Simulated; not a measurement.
**CH7AlClNSi: single points with varied inputs**

Aim: run CH7AlClNSi under a spread of inputs, and see what each costs and gives.

Program: an electronic-structure code, Gaussian basis. Level of theory: the settings change from run to run. These are calculated values, not measurements.

## Step 1: The molecule

The structure was relaxed beforehand with PBE0-D4 in a triple-zeta def2 set.

12 atoms, charge 0, spin multiplicity 1.

Atoms are counted from 1 here; the program's logs count them from 0.

Bond lengths: N1–Si2 1.712 Å, N1–H6 1.006 Å, N1–H7 1.006 Å, Si2–C3 1.868 Å, Si2–H8 1.489 Å, Si2–H9 1.483 Å, C3–Al4 1.969 Å, C3–Cl5 1.869 Å, C3–H10 1.090 Å, Al4–Cl5 2.431 Å, Al4–H11 1.581 Å, Al4–H12 1.582 Å. Angles: Si2–N1–H6 120.6°, Si2–N1–H7 121.7°, H6–N1–H7 111.5°, N1–Si2–C3 118.4°, N1–Si2–H8 108.6°, N1–Si2–H9 107.0°, C3–Si2–H8 103.7°, C3–Si2–H9 107.2°, H8–Si2–H9 112.0°, Si2–C3–Al4 123.5°, Si2–C3–Cl5 109.8°, Si2–C3–H10 115.1°, Al4–C3–Cl5 78.6°, Al4–C3–H10 116.0°, Cl5–C3–H10 104.8°, C3–Al4–Cl5 48.9°, C3–Al4–H11 117.9°, C3–Al4–H12 117.8° and more.

Coordinates:

```xyz
12
CH7AlClNSi
N    -1.17570    0.60289    2.04160
Si   -0.17615   -0.37555    1.05364
C     0.58498    0.38597   -0.47264
Al    0.99101   -0.63378   -2.10770
Cl   -0.76263    0.97853   -1.62357
H    -2.13979    0.75957    1.79895
H    -0.80201    1.36703    2.57953
H     1.00049   -0.81242    1.85423
H    -1.00116   -1.52430    0.60675
H     1.20336    1.26582   -0.29196
H     0.34746   -2.06981   -2.26344
H     2.00713    0.00084   -3.14138
```

## Step 2: B3LYP/6-31++G**

This run has a grid of angular degree 47, D3(BJ) with three-body dispersion.

File in.yaml:

```yaml
crystal:
  periodic: [false, false, false]
  atoms:
    - {symbol: N, position_ang: [-1.175702, 0.602894, 2.041599]}
    - {symbol: Si, position_ang: [-0.176152, -0.375552, 1.053636]}
    - {symbol: C, position_ang: [0.584985, 0.385967, -0.472639]}
    - {symbol: Al, position_ang: [0.991014, -0.633780, -2.107698]}
    - {symbol: Cl, position_ang: [-0.762630, 0.978532, -1.623575]}
    - {symbol: H, position_ang: [-2.139790, 0.759568, 1.798947]}
    - {symbol: H, position_ang: [-0.802007, 1.367034, 2.579533]}
    - {symbol: H, position_ang: [1.000487, -0.812417, 1.854233]}
    - {symbol: H, position_ang: [-1.001158, -1.524297, 0.606746]}
    - {symbol: H, position_ang: [1.203358, 1.265819, -0.291963]}
    - {symbol: H, position_ang: [0.347464, -2.069808, -2.263440]}
    - {symbol: H, position_ang: [2.007132, 0.000840, -3.141381]}
basis:
  gaussian: {orbitals: "6-31++G**", final_grid: {core_spheres: 20, valence_spheres: 16, degree: 47}}
hamiltonian: {xc: {name: B3LYP}, dispersion: d3bjatm}
output: {forces: true}
```

The run is started by

```
$ dft run in.yaml --threads 4 --pin off --events-out ev --progress --plain --max-ram 10444MiB
```

Output (excerpt; [...] marks lines left out):

```text
Functional definition: B3LYP
  name "B3LYP"
  cite "Stephens, Devlin, Chabalowski & Frisch, J. Phys. Chem. 98, 11623 (1994) doi:10.1021/j100096a001"
  cite "Becke, Phys. Rev. A 38, 3098 (1988) doi:10.1103/PhysRevA.38.3098"
  cite "Lee, Yang & Parr, Phys. Rev. B 37, 785 (1988) doi:10.1103/PhysRevB.37.785"
  cite "Vosko, Wilk & Nusair, Can. J. Phys. 58, 1200 (1980) doi:10.1139/p80-159"
[...]
1309 factors; integrals over basis functions are off by at most 9.7e-4 eV
[...]
mean field -29639.38385759 eV, -1089.2272664705 hartree, gradient 2.8e-5 eV, S^2 0.000000; 0 other end points of the search recorded, 0 dependent functions left out
[...]
reference -29639.38423423 eV, -1089.2272803117 hartree; 32, 32 occupied and 117, 117 virtual orbitals, 1309 factors
Total energy: -29639.95232163 eV, -1089.2481571388 hartree
Atom 0 at    -1.175702     0.602894     2.041599 Å, force    -0.154255     0.127607     0.185245 eV/Å
Atom 1 at    -0.176152    -0.375552     1.053636 Å, force     0.255444    -0.522466    -0.038198 eV/Å
Atom 2 at     0.584985     0.385967    -0.472639 Å, force     0.406327    -0.049087     0.197028 eV/Å
Atom 3 at     0.991014    -0.633780    -2.107698 Å, force     0.247257    -0.248975    -0.140465 eV/Å
Atom 4 at    -0.762630     0.978532    -1.623575 Å, force    -0.631229     0.376393    -0.384537 eV/Å
Atom 5 at    -2.139790     0.759568     1.798947 Å, force    -0.216867     0.039858    -0.024867 eV/Å
Atom 6 at    -0.802007     1.367034     2.579533 Å, force     0.055597     0.164995     0.139210 eV/Å
Atom 7 at     1.000487    -0.812417     1.854233 Å, force    -0.019476     0.006793    -0.002022 eV/Å
Atom 8 at    -1.001158    -1.524297     0.606746 Å, force     0.016767     0.040358     0.017157 eV/Å
Atom 9 at     1.203358     1.265819    -0.291963 Å, force     0.064338     0.034150     0.037698 eV/Å
Atom 10 at     0.347464    -2.069808    -2.263440 Å, force     0.002622     0.035729     0.001056 eV/Å
Atom 11 at     2.007132     0.000840    -3.141381 Å, force    -0.026525    -0.005353     0.012694 eV/Å
Dipole moment:     0.004496     0.304160     0.297924 e Å
```

It took 1.6 s on 4 threads of AMD EPYC 9R05, shared host.

Largest force 0.829 eV/Å, dipole 2.05 D.

## Step 3: B3LYP/cc-pVTZ

Options: atoms shaken by 0.03 Å, D3(BJ) dispersion.

File in.yaml:

```yaml
crystal:
  periodic: [false, false, false]
  atoms:
    - {symbol: N, position_ang: [-1.176615, 0.605815, 2.053918]}
    - {symbol: Si, position_ang: [-0.228387, -0.377346, 1.046945]}
    - {symbol: C, position_ang: [0.608702, 0.351640, -0.493640]}
    - {symbol: Al, position_ang: [0.996866, -0.665791, -2.072567]}
    - {symbol: Cl, position_ang: [-0.784333, 0.974352, -1.637942]}
    - {symbol: H, position_ang: [-2.150940, 0.800502, 1.839081]}
    - {symbol: H, position_ang: [-0.821750, 1.335449, 2.530621]}
    - {symbol: H, position_ang: [0.924236, -0.807029, 1.828064]}
    - {symbol: H, position_ang: [-0.963179, -1.556308, 0.607250]}
    - {symbol: H, position_ang: [1.216225, 1.257836, -0.273849]}
    - {symbol: H, position_ang: [0.381947, -2.088488, -2.215912]}
    - {symbol: H, position_ang: [2.029060, -0.043842, -3.110756]}
basis:
  gaussian: {orbitals: cc-pVTZ}
hamiltonian: {xc: {name: B3LYP}, dispersion: d3bj}
```

The command is unchanged.

Output (excerpt; [...] marks lines left out):

```text
Functional definition: B3LYP
  name "B3LYP"
  cite "Stephens, Devlin, Chabalowski & Frisch, J. Phys. Chem. 98, 11623 (1994) doi:10.1021/j100096a001"
  cite "Becke, Phys. Rev. A 38, 3098 (1988) doi:10.1103/PhysRevA.38.3098"
  cite "Lee, Yang & Parr, Phys. Rev. B 37, 785 (1988) doi:10.1103/PhysRevB.37.785"
  cite "Vosko, Wilk & Nusair, Can. J. Phys. 58, 1200 (1980) doi:10.1139/p80-159"
[...]
1616 factors; their error is unknown
[...]
mean field -29642.50762742 eV, -1089.3420628944 hartree, gradient 4.5e-5 eV, S^2 0.000000; 0 other end points of the search recorded, 0 dependent functions left out
reference -29642.50795255 eV, -1089.3420748428 hartree; 32, 32 occupied and 228, 228 virtual orbitals, 1616 factors
Total energy: -29643.07704376 eV, -1089.3629885589 hartree
```

It took 1.1 s on 4 threads of AMD EPYC 9R05, shared host.

## Step 4: HSE06/def2-SVPD

Set apart from the defaults: relativity set to none, high accuracy.

File in.yaml:

```yaml
crystal:
  periodic: [false, false, false]
  atoms:
    - {symbol: N, position_ang: [-1.175702, 0.602894, 2.041599]}
    - {symbol: Si, position_ang: [-0.176152, -0.375552, 1.053636]}
    - {symbol: C, position_ang: [0.584985, 0.385967, -0.472639]}
    - {symbol: Al, position_ang: [0.991014, -0.633780, -2.107698]}
    - {symbol: Cl, position_ang: [-0.762630, 0.978532, -1.623575]}
    - {symbol: H, position_ang: [-2.139790, 0.759568, 1.798947]}
    - {symbol: H, position_ang: [-0.802007, 1.367034, 2.579533]}
    - {symbol: H, position_ang: [1.000487, -0.812417, 1.854233]}
    - {symbol: H, position_ang: [-1.001158, -1.524297, 0.606746]}
    - {symbol: H, position_ang: [1.203358, 1.265819, -0.291963]}
    - {symbol: H, position_ang: [0.347464, -2.069808, -2.263440]}
    - {symbol: H, position_ang: [2.007132, 0.000840, -3.141381]}
basis:
  gaussian: {orbitals: def2-SVPD}
hamiltonian: {xc: {name: HSE06}, pseudopotentials: {relativity: none}}
accuracy: high
output: {forces: true}
```

The command is unchanged.

Output (excerpt; [...] marks lines left out):

```text
Functional definition: HSE06
  name "HSE06"
  cite "Heyd, Scuseria & Ernzerhof, J. Chem. Phys. 118, 8207 (2003) doi:10.1063/1.1564060"
  cite "Krukau, Vydrov, Izmaylov & Scuseria, J. Chem. Phys. 125, 224106 (2006) doi:10.1063/1.2404663"
  cite "Heyd & Scuseria, J. Chem. Phys. 120, 7274 (2004) doi:10.1063/1.1668634"
  cite "Ernzerhof & Perdew, J. Chem. Phys. 109, 3313 (1998) doi:10.1063/1.476928"
  cite "Perdew, Burke & Ernzerhof, Phys. Rev. Lett. 77, 3865 (1996) doi:10.1103/PhysRevLett.77.3865"
  parent pbe
[...]
  # The whole range is PBE's own exchange, as in plane waves. The composition of these papers is wPBEh.
[...]
3439 factors; integrals over basis functions are off by at most 3.8e-9 eV
189 factors; integrals over basis functions are off by at most 2.0e-9 eV
[...]
Atom 2 at     0.584985     0.385967    -0.472639 Å, force     0.028882    -0.110538    -0.039618 eV/Å
Atom 3 at     0.991014    -0.633780    -2.107698 Å, force     0.157922    -0.169686    -0.112762 eV/Å
Atom 4 at    -0.762630     0.978532    -1.623575 Å, force    -0.267819     0.187791    -0.107931 eV/Å
Atom 5 at    -2.139790     0.759568     1.798947 Å, force    -0.222098     0.037031    -0.022370 eV/Å
Atom 6 at    -0.802007     1.367034     2.579533 Å, force     0.055351     0.163078     0.145666 eV/Å
Atom 7 at     1.000487    -0.812417     1.854233 Å, force     0.098936    -0.047547     0.081165 eV/Å
Atom 8 at    -1.001158    -1.524297     0.606746 Å, force    -0.074257    -0.104352    -0.031332 eV/Å
Atom 9 at     1.203358     1.265819    -0.291963 Å, force     0.171438     0.243364     0.050452 eV/Å
Atom 10 at     0.347464    -2.069808    -2.263440 Å, force    -0.017947    -0.035465    -0.008128 eV/Å
Atom 11 at     2.007132     0.000840    -3.141381 Å, force     0.018998     0.014116    -0.022990 eV/Å
Dipole moment:    -0.023727     0.316021     0.317201 e Å
```

It took 3.8 s on 4 threads of AMD EPYC 9R05, shared host; peak memory 1.1 GiB.

Largest force 0.426 eV/Å, dipole 2.15 D.

## Step 5: rPW86-PBE/aug-cc-pVDZ

This run has multiplicity 3, coordinates scaled by 0.92, D3(BJ) dispersion.

File in.yaml:

```yaml
crystal:
  periodic: [false, false, false]
  atoms:
    - {symbol: N, position_ang: [-1.081646, 0.554662, 1.878271]}
    - {symbol: Si, position_ang: [-0.162060, -0.345508, 0.969345]}
    - {symbol: C, position_ang: [0.538187, 0.355090, -0.434828]}
    - {symbol: Al, position_ang: [0.911733, -0.583078, -1.939082]}
    - {symbol: Cl, position_ang: [-0.701620, 0.900249, -1.493689]}
    - {symbol: H, position_ang: [-1.968607, 0.698803, 1.655031]}
    - {symbol: H, position_ang: [-0.737846, 1.257671, 2.373170]}
    - {symbol: H, position_ang: [0.920448, -0.747423, 1.705895]}
    - {symbol: H, position_ang: [-0.921065, -1.402354, 0.558206]}
    - {symbol: H, position_ang: [1.107090, 1.164553, -0.268606]}
    - {symbol: H, position_ang: [0.319667, -1.904223, -2.082364]}
    - {symbol: H, position_ang: [1.846562, 0.000773, -2.890070]}
basis:
  gaussian: {orbitals: aug-cc-pVDZ}
magnetization: {spin_polarized: true, initial_magnetization: 2}
hamiltonian: {xc: {name: rPW86-PBE}, dispersion: d3bj}
output: {forces: true}
```

The command is unchanged.

Output (excerpt; [...] marks lines left out):

```text
Functional definition: rPW86-PBE
  name "rPW86-PBE"
  cite "Murray, Lee & Langreth, J. Chem. Theory Comput. 5, 2754 (2009) doi:10.1021/ct900365q"
  cite "Perdew, Burke & Ernzerhof, Phys. Rev. Lett. 77, 3865 (1996) doi:10.1103/PhysRevLett.77.3865"
  parent pbe
[...]
1900 factors; their error is unknown
[...]
mean field -29662.32883840 eV, -1090.0704789625 hartree, gradient 7.5e-6 eV, S^2 2.003061; 10 other end points of the search recorded, 0 dependent functions left out
[...]
reference -29662.32905700 eV, -1090.0704869962 hartree; 33, 31 occupied and 157, 159 virtual orbitals, 1900 factors
Total energy: -29662.67101625 eV, -1090.0830537665 hartree
Atom 0 at    -1.081646     0.554662     1.878271 Å, force    -0.679393    -0.224985     1.911942 eV/Å
Atom 1 at    -0.162060    -0.345508     0.969345 Å, force     2.456914    -5.061975    -0.377380 eV/Å
Atom 2 at     0.538187     0.355090    -0.434828 Å, force     1.836272     0.428126     1.444441 eV/Å
Atom 3 at     0.911733    -0.583078    -1.939082 Å, force     2.200388    -3.295993    -1.860959 eV/Å
Atom 4 at    -0.701620     0.900249    -1.493689 Å, force    -6.153277     3.774045    -3.487712 eV/Å
Atom 5 at    -1.968607     0.698803     1.655031 Å, force    -5.498829     0.900513    -1.203835 eV/Å
Atom 6 at    -0.737846     1.257671     2.373170 Å, force     1.957063     4.161305     3.203270 eV/Å
Atom 7 at     0.920448    -0.747423     1.705895 Å, force     2.251251    -0.753260     1.990527 eV/Å
Atom 8 at    -0.921065    -1.402354     0.558206 Å, force    -1.746150    -2.389404    -0.951113 eV/Å
Atom 9 at     1.107090     1.164553    -0.268606 Å, force     2.917277     3.265678     0.758815 eV/Å
Atom 10 at     0.319667    -1.904223    -2.082364 Å, force    -1.097988    -1.992244    -0.135366 eV/Å
Atom 11 at     1.846562     0.000773    -2.890070 Å, force     1.556473     1.188192    -1.292631 eV/Å
Dipole moment:    -0.285115     0.517244     0.845501 e Å
```

Run time: 11 s. Hardware: 4 threads of AMD EPYC 9R05, shared host; peak memory 0.71 GiB.

Largest force 8.017 eV/Å, dipole 4.95 D, ⟨S²⟩ 2.003.

(Continued in part 2 of 2.)
